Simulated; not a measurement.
# LiTaS2: what a guessed cell relaxes into

Aim: relax a trial structure of LiTaS2 and see where it ends.

Computed with an electronic-structure code (DFT PBE, scalar-relativistic, plane waves, PAW, unless a step's input says otherwise).

### Step 1. The system as given

The structure is trigonal, space group R3m (No. 160). Conventional cell: a = 3.908 Å, b = 3.908 Å, c = 18.627 Å, α = 90.00°, β = 90.00°, γ = 120.00°. Around Li (site symmetry 3m) lie 4 S at 2.17 to 2.36 Å. Ta (site symmetry 3m) has 4 S at 2.35 to 2.46 Å as nearest neighbours. S (site symmetry 3m) is surrounded by 3 Li at 2.36 Å and 3 Ta at 2.46 Å. Around S (site symmetry 3m) lie 1 Li at 2.17 Å and 1 Ta at 2.35 Å.

Structure file:

```cif
data_structure
_symmetry_space_group_name_H-M 'R3m:H'
_symmetry_Int_Tables_number 160
_cell_length_a 3.9082
_cell_length_b 3.9082
_cell_length_c 18.6271
_cell_angle_alpha 90.000
_cell_angle_beta 90.000
_cell_angle_gamma 120.000
_cell_volume 246.39
loop_
_atom_site_label
_atom_site_type_symbol
_atom_site_symmetry_multiplicity
_atom_site_Wyckoff_symbol
_atom_site_fract_x
_atom_site_fract_y
_atom_site_fract_z
_atom_site_occupancy
Li1 Li 3 a 0.66667 0.33333 0.03796 1
Ta1 Ta 3 a 0.66667 0.33333 0.28110 1
S1 S 3 a 0.00000 0.00000 0.33333 1
S2 S 3 a 0.66667 0.33333 0.15467 1
```

The dimensions are guesses.

### Step 2. The guess as it stands, on a coarse mesh

input.yaml

```yaml
crystal:
  lattice:
    - [1.95409199, 1.12819553, 6.20901709]
    - [-1.95409199, 1.12819553, 6.20901709]
    - [0.0, -2.25639107, 6.20901709]
  atoms:
    - { symbol: Li, position: [0.70462795, 0.70462795, 0.70462795] }
    - { symbol: Ta, position: [0.94776895, 0.94776895, 0.94776895] }
    - { symbol: S, position: [0.33333333, 0.33333333, 0.33333333] }
    - { symbol: S, position: [0.82133993, 0.82133993, 0.82133993] }
basis:
  ecutwfc: 420
kpoints:
  mp_grid: { grid: [6, 6, 6] }
hamiltonian:
  xc: pbe
scf:
  occupations: { method: gaussian, width: 0.1 }
  lower_state_search: "off"
output:
  forces: true
  stress: true
  eigenvalues: true
```

The run is started by

```sh
$ dft run input.yaml --threads 1 --pin off --max-ram 2560MiB --backend cpu --events-out ev --progress --plain --runs-dir out
```

Standard output, cut to the lines that bear on the results:

```text
Warning: RAYON_NUM_THREADS=1 ignored (pool sized by the plan → 1); use --threads N
[...]
Pseudopotentials: kind: paw
Pseudopotential: Li, paw, valence charge 3, recommended cutoff 420 eV (normal), Li.paw
Pseudopotential: Ta, paw, valence charge 13, recommended cutoff 420 eV (normal), Ta.paw
Pseudopotential: S, paw, valence charge 6, recommended cutoff 420 eV (normal), S.paw
Functional definition: PBE
[...]
Crystal: 4 atoms, lattice volume = 82.130 Å³
Basis set: ecut = 420 eV, 1635 PW (Γ), FFT grids on a1−a3, a2−a3, a3, exchange–correlation on 54×54×90 points (8 copies of the dense FFT grid, shifted against one another)
Bands: 18, of which v1, the nominal top of the filled ones, is band 14 counted from 1 (13 counted from 0)
[...]
E sigma→0 (E₀):  -11942.788487 eV
Entropy (-TS):   -0.004749 eV (-1.187 meV/atom)
Fermi energy:    7.248851 eV
[...]
--- Forces (eV/Å), atoms counted from 1 ---
  atom   1  Li    -0.00000000    -0.00000000     0.42573631
  atom   2  Ta     0.00000000     0.00000000    -3.23197750
  atom   3  S      0.00000000     0.00000000    -0.47708958
  atom   4  S      0.00000000    -0.00000000     3.28331429
[...]
--- Stress (GPa, compression-positive) ---
       -0.730598       0.000000      -0.000000
        0.000000      -0.730598       0.000000
       -0.000000       0.000000      -5.772311
  P = ⅓ Tr σ = -2.4112 GPa (-24.112 kbar)
--- Band table (eV; the first three rows and the last of 32) ---
  k-point 0: bands = ["-61.6414", "-38.9130", "-28.2147", "-28.1209", "-28.1209", "-7.6500", "-4.9346", "1.5871", "1.7759", "1.7759", "3.7336", "5.7138", "5.7138", "7.6164", "7.6164", "8.4774", "9.6371", "10.2430"]
[...]
```

It took 4.2 s on 1 thread of Arm Neoverse V2, shared host; peak memory 0.36 GiB.

Read-out: pressure -2.4 GPa, largest force 3.28 eV/Å, gap on this mesh none (metal). A cheap, loose relaxation comes first.

### Step 3. Spin check on a coarse mesh

input.yaml: that of step 2 with these lines changed.

```diff
@@ -7,3 +7,3 @@
     - { symbol: Li, position: [0.70462795, 0.70462795, 0.70462795] }
-    - { symbol: Ta, position: [0.94776895, 0.94776895, 0.94776895] }
+    - { symbol: Ta, position: [0.94776895, 0.94776895, 0.94776895], spin: 1.0 }
     - { symbol: S, position: [0.33333333, 0.33333333, 0.33333333] }
@@ -23 +23,4 @@
   eigenvalues: true
+  populations: true
+magnetization:
+  spin_polarized: true
```

The run is started by

```sh
$ dft run input.yaml --threads 1 --pin off --max-ram 2560MiB --backend cpu --events-out ev --progress --plain --runs-dir out
```

Standard output, cut to the lines that bear on the results:

```text
[...]
SCF converged after 16 iterations
Magnetization: 0.0000 μB (14.0000 up, 14.0000 down)
Absolute magnetization: 0.0000 μB (∫|ρ↑−ρ↓|, with the PAW one-centre terms)
Spin contamination: 0.0000 ħ² per cell (⟨S²⟩ above its minimum at these occupations)
[...]
  k-point 0 ↑: bands = ["-61.6414", "-38.9129", "-28.2148", "-28.1209", "-28.1209", "-7.6500", "-4.9346", "1.5871", "1.7759", "1.7759", "3.7336", "5.7138", "5.7138", "7.6164", "7.6164", "8.4775", "9.6371", "10.2430", "10.2430"]
[...]
--- Löwdin populations: 4 sites ---
  site symbol       q [e]    m [muB]
     0     Li      2.3829    -0.0000
     1     Ta     12.5467    -0.0000
     2      S      6.3174    -0.0000
     3      S      6.4211     0.0000
  spilling = 0.011851 (of n_electrons = 28.000000)
```

Wall time 17 s (1 thread of Arm Neoverse V2, shared host); peak memory 0.41 GiB.

Per atom:

```tsv
atom	Löwdin electrons
Li1	2.38
Ta2	12.55
S3	6.32
S4	6.42
```

The Löwdin counts miss 0.33 of the 28 electrons, which the atomic orbitals do not span, so they are no charges.

The same cell is solved with trial moments on Ta. The largest site moment that stays is 0.00 μB and the cell's total 0.00 μB. The workflow keeps spin only above 0.25 μB on a site, so the next run goes without spin.

(Part 1 of 3 ends here.)
